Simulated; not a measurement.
**Ta2O5: random displacements**

The task, for Ta2O5: compute energies and forces of randomly disturbed cells.

Program: an electronic-structure code. Level of theory: DFT r2SCAN, scalar-relativistic, plane waves, PAW. These are calculated values, not measurements.

1 further run of the same task is left out (set aside as unsound or not needed). Runs told in other sessions of the task aren't counted.

## 1. The structure to begin with

It takes space group I4/mmm (No. 139, tetragonal). The conventional cell has a = 5.247 Å, b = 5.247 Å, c = 9.551 Å, α = 90.00°, β = 90.00°, γ = 90.00°. Around Ta (site symmetry 4mm) lie 5 O at 1.88 to 1.92 Å. O (site symmetry 4/mmm) is surrounded by 2 Ta at 1.88 Å. O (site symmetry 2/m) is surrounded by 2 Ta at 1.92 Å.

Structure file:

```
CELL_PARAMETERS angstrom
-2.62356 2.62356 4.77571
2.62356 -2.62356 4.77571
2.62356 2.62356 -4.77571
ATOMIC_POSITIONS crystal
Ta 0.19725 0.19725 0.00000
Ta 0.80275 0.80275 0.00000
O 0.00000 0.00000 0.00000
O 0.50000 0.00000 0.00000
O 0.00000 0.50000 0.00000
O 0.00000 0.00000 0.50000
O 0.50000 0.50000 0.50000
```

It goes back to an entry of the Materials Project, which need not be the stable form.

It is the result of an earlier relaxation at this level (volume 18.78 Å³/atom; gap on the mesh: 2.15 eV).

## 2. Zero of energy

Reference values: F = -22738.9440 eV; pressure 0.00 GPa; largest force 0.005 eV/Å; gap on the mesh 2.15 eV. It was computed beforehand with the settings of the runs below.

## 3. Next: random displacements

All atoms are moved at random with no net shift, in some cells together with a random strain.

## 4. At rms move = 0.278 Å

Contents of input.yaml:

```yaml
crystal:
  lattice:
    - [-2.6598002197, 2.6433633676, 4.6826128423]
    - [2.5855419658, -2.6918986596, 4.6684818294]
    - [2.6879569524, 2.7200553923, -4.7092759008]
  atoms:
    - { symbol: Ta, position: [0.1591978807, 0.143978824, -0.0107835343] }
    - { symbol: Ta, position: [0.8459202551, 0.8571312401, 0.0165571886] }
    - { symbol: O, position: [0.0113981044, 0.0036376626, -0.0046666837] }
    - { symbol: O, position: [0.4766318755, -0.0562574808, -0.0462067276] }
    - { symbol: O, position: [0.005526371, 0.5335474096, 0.0018198638] }
    - { symbol: O, position: [0.0466387972, 0.0254798567, 0.5618840476] }
    - { symbol: O, position: [0.4546867162, 0.4924824877, 0.4813958455] }
basis:
  ecutwfc: 500
kpoints:
  mp_grid: { grid: [8, 8, 8] }
hamiltonian:
  xc: r2scan
scf:
  occupations: { method: gaussian, width: 0.05 }
output:
  forces: true
  stress: true
  eigenvalues: true
```

Started as:

```
dft run input.yaml --threads 2 --pin off --max-ram 5120MiB --backend cpu --events-out ev --progress --plain --runs-dir out
```

Standard output (excerpt; [...] marks lines left out):

```text
Warning: RAYON_NUM_THREADS=2 ignored (pool sized by the plan → 2); use --threads N
[...]
Pseudopotentials: kind: paw
Pseudopotential: Ta, paw, valence charge 13, recommended cutoff 500 eV (meta_gga), Ta.paw
Pseudopotential: O, paw, valence charge 6, recommended cutoff 500 eV (meta_gga), O.paw
Functional definition: r2SCAN
[...]
Crystal: 7 atoms, lattice volume = 132.228 Å³
Basis set: ecut = 500 eV, 3363 PW (Γ), exchange–correlation on 180×180×180 points (64 copies of the dense FFT grid, shifted against one another)
Bands: 35, of which v1, the nominal top of the filled ones, is band 28 counted from 1 (27 counted from 0)
Symmetry: 1 space group operations
Space group: P1 (ITA 1), of the structure as read, at distance tolerance 5.1e-5 Å
k-points: 260 of 512 (time reversal used)
[...]
SCF iter   1: F=—  HF=-22721.460561 eV  |F-HF|=—  |Δ(HF+E_count)|=         —  Δρ=2.98e-2  dr2=9.83e-1  dr2_τ=1.21e0  ethr=1.77e-3  ⟨swp⟩=6.6  Hψ=40863  notcnv=0
[...]
SCF iter  12: F=-22721.455115 eV  HF=-22721.455115 eV  |F-HF|=2.34e-8  |Δ(HF+E_count)|=   1.28e-8  Δρ=5.41e-6  dr2=4.42e-8  dr2_τ=6.58e-9  ethr=1.79e-10  ⟨swp⟩=6.2  Hψ=37341  notcnv=0
[...]
SCF converged after 12 iterations
Free energy (F): -22721.455115 eV
[...]
E sigma→0 (E₀):  -22721.455115 eV
Fermi energy:    5.016579 eV
[...]
--- Forces (eV/Å), atoms counted from 1 ---
  atom   1  Ta    -0.08009103     2.54796024    66.64075066
  atom   2  Ta     0.46499546     1.42582919   -35.25464263
  atom   3  O     -0.13139079    -0.88233426   -33.85931413
  atom   4  O      1.25207995     1.99901702     0.78905957
  atom   5  O      1.60585308    -1.99599684     1.15924404
  atom   6  O     -1.59738790    -3.49611313     0.57228976
  atom   7  O     -1.51404060     0.40158228    -0.04749424
[...]
--- Stress (GPa, compression-positive) ---
      -12.333996       1.139374      -8.615780
        1.139375     -15.941660      -2.939428
       -8.615791      -2.939421     132.403289
  P = ⅓ Tr σ = 34.7092 GPa (347.092 kbar)
--- Band table (eV; the first three rows and the last of 260) ---
[...]
```

Run time: 63 s. Hardware: 2 threads of Intel Xeon 6975P-C (Granite Rapids), shared host; peak memory 1.5 GiB.

## 5. Point rms move = 0.151 Å

Contents of input.yaml:

```yaml
crystal:
  lattice:
    - [-2.6178847713, 2.6386090319, 4.7527505783]
    - [2.7328851286, -2.6249576965, 4.8084270725]
    - [2.5764861764, 2.5835591017, -4.7452511622]
  atoms:
    - { symbol: Ta, position: [0.1713028377, 0.1902150922, -0.0306414575] }
    - { symbol: Ta, position: [0.8175702073, 0.784846521, 0.0036449652] }
    - { symbol: O, position: [-0.0101413867, 0.0138528362, 0.0140364498] }
    - { symbol: O, position: [0.4847276189, -0.0343164932, -0.0209638122] }
    - { symbol: O, position: [-0.0040192818, 0.4983009882, -0.0048184499] }
    - { symbol: O, position: [0.0204892096, -0.0077022166, 0.5025920259] }
    - { symbol: O, position: [0.5200707951, 0.5548032722, 0.5361502787] }
basis:
  ecutwfc: 500
kpoints:
  mp_grid: { grid: [8, 8, 8] }
hamiltonian:
  xc: r2scan
scf:
  occupations: { method: gaussian, width: 0.05 }
output:
  forces: true
  stress: true
  eigenvalues: true
```

Started as:

```
dft run input.yaml --threads 2 --pin off --max-ram 5120MiB --backend cpu --events-out ev --progress --plain --runs-dir out
```

Standard output (excerpt; [...] marks lines left out):

```text
Warning: RAYON_NUM_THREADS=2 ignored (pool sized by the plan → 2); use --threads N
[...]
[... 4 set-up lines as earlier in the session ...]
[...]
Crystal: 7 atoms, lattice volume = 132.521 Å³
Basis set: ecut = 500 eV, 3371 PW (Γ), exchange–correlation on 180×180×180 points (64 copies of the dense FFT grid, shifted against one another)
Bands: 35, of which v1, the nominal top of the filled ones, is band 28 counted from 1 (27 counted from 0)
[... 2 set-up lines as earlier in the session ...]
k-points: 260 of 512 (time reversal used)
[...]
SCF iter   1: F=—  HF=-22737.280694 eV  |F-HF|=—  |Δ(HF+E_count)|=         —  Δρ=1.02e-2  dr2=1.52e-1  dr2_τ=5.18e-1  ethr=1.77e-3  ⟨swp⟩=5.9  Hψ=36931  notcnv=0
[...]
SCF iter  10: F=-22737.367075 eV  HF=-22737.367075 eV  |F-HF|=6.37e-9  |Δ(HF+E_count)|=   1.38e-7  Δρ=4.77e-6  dr2=2.86e-8  dr2_τ=3.81e-9  ethr=1.79e-10  ⟨swp⟩=10.1  Hψ=38083  notcnv=0
[...]
SCF converged after 10 iterations
Free energy (F): -22737.367075 eV
[...]
E sigma→0 (E₀):  -22737.367075 eV
Fermi energy:    5.246297 eV
[...]
--- Forces (eV/Å), atoms counted from 1 ---
  atom   1  Ta    -0.43401402     5.29941333    -0.90210673
  atom   2  Ta     2.72770676    -3.94288704     2.06510619
  atom   3  O     -0.21361202    -0.02733561     2.31605117
  atom   4  O      3.09584011    -0.37757489    -0.70569011
  atom   5  O     -2.19126162     1.94325292    -0.90274190
  atom   6  O      1.69351516     0.44220808    -0.68412062
  atom   7  O     -4.67824592    -3.33711756    -1.18655421
[...]
--- Stress (GPa, compression-positive) ---
        5.301801       6.287726       0.327646
        6.287731       6.350863      -3.888995
        0.327629      -3.889009      -1.551613
  P = ⅓ Tr σ = 3.3670 GPa (33.670 kbar)
--- Band table (eV; the first three rows and the last of 260) ---
[...]
```

Wall time 51 s (2 threads of Intel Xeon 6975P-C (Granite Rapids), shared host); peak memory 1.5 GiB.

## 6. Point rms move = 0.214 Å

Contents of input.yaml:

```yaml
crystal:
  lattice:
    - [-2.6514048074, 2.6304135155, 4.7933006462]
    - [2.529503145, -2.5775648731, 4.697300861]
    - [2.7151869966, 2.6413470623, -4.7642680312]
  atoms:
    - { symbol: Ta, position: [0.1897222603, 0.2051853652, 0.0373455885] }
    - { symbol: Ta, position: [0.7476763899, 0.797591572, -0.0895013251] }
    - { symbol: O, position: [0.0253475394, -0.0254647283, 0.0090933358] }
    - { symbol: O, position: [0.5303041331, -0.0061523012, 0.0239486042] }
    - { symbol: O, position: [0.001807259, 0.5347413506, 0.0314003235] }
    - { symbol: O, position: [-0.004347115, -0.0033604185, 0.4819869355] }
    - { symbol: O, position: [0.5094895333, 0.4974591602, 0.5057265376] }
basis:
  ecutwfc: 500
kpoints:
  mp_grid: { grid: [8, 8, 8] }
hamiltonian:
  xc: r2scan
scf:
  occupations: { method: gaussian, width: 0.05 }
output:
  forces: true
  stress: true
  eigenvalues: true
```

Started as:

```
dft run input.yaml --threads 2 --pin off --max-ram 5120MiB --backend cpu --events-out ev --progress --plain --runs-dir out
```

Standard output (excerpt; [...] marks lines left out):

```text
Warning: RAYON_NUM_THREADS=2 ignored (pool sized by the plan → 2); use --threads N
[...]
[... 4 set-up lines as earlier in the session ...]
[...]
Crystal: 7 atoms, lattice volume = 131.157 Å³
Basis set: ecut = 500 eV, 3331 PW (Γ), exchange–correlation on 180×180×180 points (64 copies of the dense FFT grid, shifted against one another)
Bands: 35, of which v1, the nominal top of the filled ones, is band 28 counted from 1 (27 counted from 0)
[... 2 set-up lines as earlier in the session ...]
k-points: 260 of 512 (time reversal used)
[...]
SCF iter   1: F=—  HF=-22733.509862 eV  |F-HF|=—  |Δ(HF+E_count)|=         —  Δρ=1.69e-2  dr2=5.01e-1  dr2_τ=6.37e-1  ethr=1.77e-3  ⟨swp⟩=6.0  Hψ=37197  notcnv=0
[...]
SCF iter  11: F=-22733.535599 eV  HF=-22733.535599 eV  |F-HF|=2.87e-8  |Δ(HF+E_count)|=   2.08e-7  Δρ=4.03e-6  dr2=3.01e-8  dr2_τ=3.97e-9  ethr=1.79e-10  ⟨swp⟩=8.4  Hψ=37386  notcnv=0
[...]
SCF converged after 11 iterations
Free energy (F): -22733.535599 eV
[...]
E sigma→0 (E₀):  -22733.535599 eV
Fermi energy:    5.943896 eV
[...]
--- Forces (eV/Å), atoms counted from 1 ---
  atom   1  Ta    -3.82990248    -6.62889134     8.88192439
  atom   2  Ta     5.52949173    11.87620024    -3.03100413
  atom   3  O     -0.11066688     0.71600654     2.37492520
  atom   4  O      5.20620006    -4.71528776    -2.02570025
  atom   5  O     -2.25650153     1.51221715    -1.69632633
  atom   6  O      2.72119520     2.64537547    -1.32534926
  atom   7  O     -7.25975781    -5.40572419    -3.17844172
[...]
--- Stress (GPa, compression-positive) ---
       10.625067       6.210197       7.699282
        6.210186      -1.443992      16.878534
        7.699289      16.878534      23.999013
  P = ⅓ Tr σ = 11.0600 GPa (110.600 kbar)
--- Band table (eV; the first three rows and the last of 260) ---
[...]
```

Wall time 50 s (2 threads of Intel Xeon 6975P-C (Granite Rapids), shared host); peak memory 1.5 GiB.

## 7. At rms move = 0.162 Å

Contents of input.yaml:

```yaml
crystal:
  lattice:
    - [-2.607308403, 2.6854710527, 4.7359407135]
    - [2.576601509, -2.6015701032, 4.6729804322]
    - [2.5842137864, 2.5784754866, -4.6898493883]
  atoms:
    - { symbol: Ta, position: [0.2107480738, 0.201323411, 0.0069880817] }
    - { symbol: Ta, position: [0.8200782619, 0.7835358724, -0.0261585773] }
    - { symbol: O, position: [-0.014795741, -0.0091909745, -0.0121127745] }
    - { symbol: O, position: [0.5031572648, -0.027083725, 0.0210640139] }
    - { symbol: O, position: [-0.0154125447, 0.516671956, -0.0125426375] }
    - { symbol: O, position: [0.0163900601, 0.0394450048, 0.5429943359] }
    - { symbol: O, position: [0.479834625, 0.4952984554, 0.4797675578] }
basis:
  ecutwfc: 500
kpoints:
  mp_grid: { grid: [8, 8, 8] }
hamiltonian:
  xc: r2scan
scf:
  occupations: { method: gaussian, width: 0.05 }
output:
  forces: true
  stress: true
  eigenvalues: true
```

Started as:

```
dft run input.yaml --threads 2 --pin off --max-ram 5120MiB --backend cpu --events-out ev --progress --plain --runs-dir out
```

Standard output (excerpt; [...] marks lines left out):

```text
Warning: RAYON_NUM_THREADS=2 ignored (pool sized by the plan → 2); use --threads N
[...]
[... 4 set-up lines as earlier in the session ...]
[...]
Crystal: 7 atoms, lattice volume = 127.789 Å³
Basis set: ecut = 500 eV, 3257 PW (Γ), exchange–correlation on 180×180×180 points (64 copies of the dense FFT grid, shifted against one another)
Bands: 35, of which v1, the nominal top of the filled ones, is band 28 counted from 1 (27 counted from 0)
[... 1 set-up line as earlier in the session ...]
Space group: P1 (ITA 1), of the structure as read, at distance tolerance 5.0e-5 Å
k-points: 260 of 512 (time reversal used)
[...]
SCF iter   1: F=—  HF=-22736.794009 eV  |F-HF|=—  |Δ(HF+E_count)|=         —  Δρ=1.03e-2  dr2=1.35e-1  dr2_τ=6.23e-1  ethr=1.77e-3  ⟨swp⟩=6.0  Hψ=36895  notcnv=0
[...]
SCF iter   9: F=-22736.895195 eV  HF=-22736.895195 eV  |F-HF|=7.39e-8  |Δ(HF+E_count)|=   9.53e-7  Δρ=6.97e-6  dr2=8.92e-8  dr2_τ=8.08e-9  ethr=1.79e-10  ⟨swp⟩=8.8  Hψ=42279  notcnv=0
[...]
SCF converged after 9 iterations
Free energy (F): -22736.895195 eV
[...]
E sigma→0 (E₀):  -22736.895195 eV
Fermi energy:    5.879219 eV
[...]
--- Forces (eV/Å), atoms counted from 1 ---
  atom   1  Ta    -3.48384000     1.06920888    -2.44801727
  atom   2  Ta     7.19517375    -4.93010014    -7.35015574
  atom   3  O      0.31469546    -0.19358088     7.86289753
  atom   4  O      0.43144870    -0.88998133     0.11426014
  atom   5  O     -3.99316754     5.32363185    -1.91743373
  atom   6  O     -3.02664621    -2.18755376     1.83066105
  atom   7  O      2.56230054     1.80844322     1.90803116
[...]
--- Stress (GPa, compression-positive) ---
       11.670348       1.713558       6.630461
        1.713569      10.787835      -3.960844
        6.630461      -3.960860      18.340469
  P = ⅓ Tr σ = 13.5996 GPa (135.996 kbar)
--- Band table (eV; the first three rows and the last of 260) ---
[...]
```

Wall time 42 s (2 threads of Intel Xeon 6975P-C (Granite Rapids), shared host); peak memory 1.5 GiB.

## 8. All points together

Collected from the runs (energy zero: the undisturbed cell):

```
rms move (Å)  ΔE (meV/atom)  largest force (eV/Å)  shortest distance (Å)  pressure (GPa)  gap on the mesh (eV)
       0.000            0.0                  0.00                   1.88             0.0                  2.15
       0.151          225.3                  5.87                   1.77             3.4                  2.09
       0.162          292.7                 11.41                   1.68            13.6                  2.94
       0.214          772.6                 13.45                   1.66            11.1                  0.76
       0.278         2498.4                 66.69                   1.38            34.7                  1.04
```

## 9. What came out

```
      quantity                                      value
costliest cell  2498.4 meV/atom at an rms move of 0.278 Å
```

In words: The cost runs from 225.3 to 2498.4 meV/atom. Energy over the square of the rms move lies between 9.9 and 32.2 eV/Å² per atom; a harmonic solid under isotropic random moves would keep it roughly constant, while strain and close contacts change it. The gap on the mesh stays between 0.76 and 2.94 eV. These runs have no spin-orbit coupling; with Ta it would split and shift bands. Where forces pass 15 eV/Å atoms stand far too close, the PAW spheres overlap strongly and those numbers are rough.
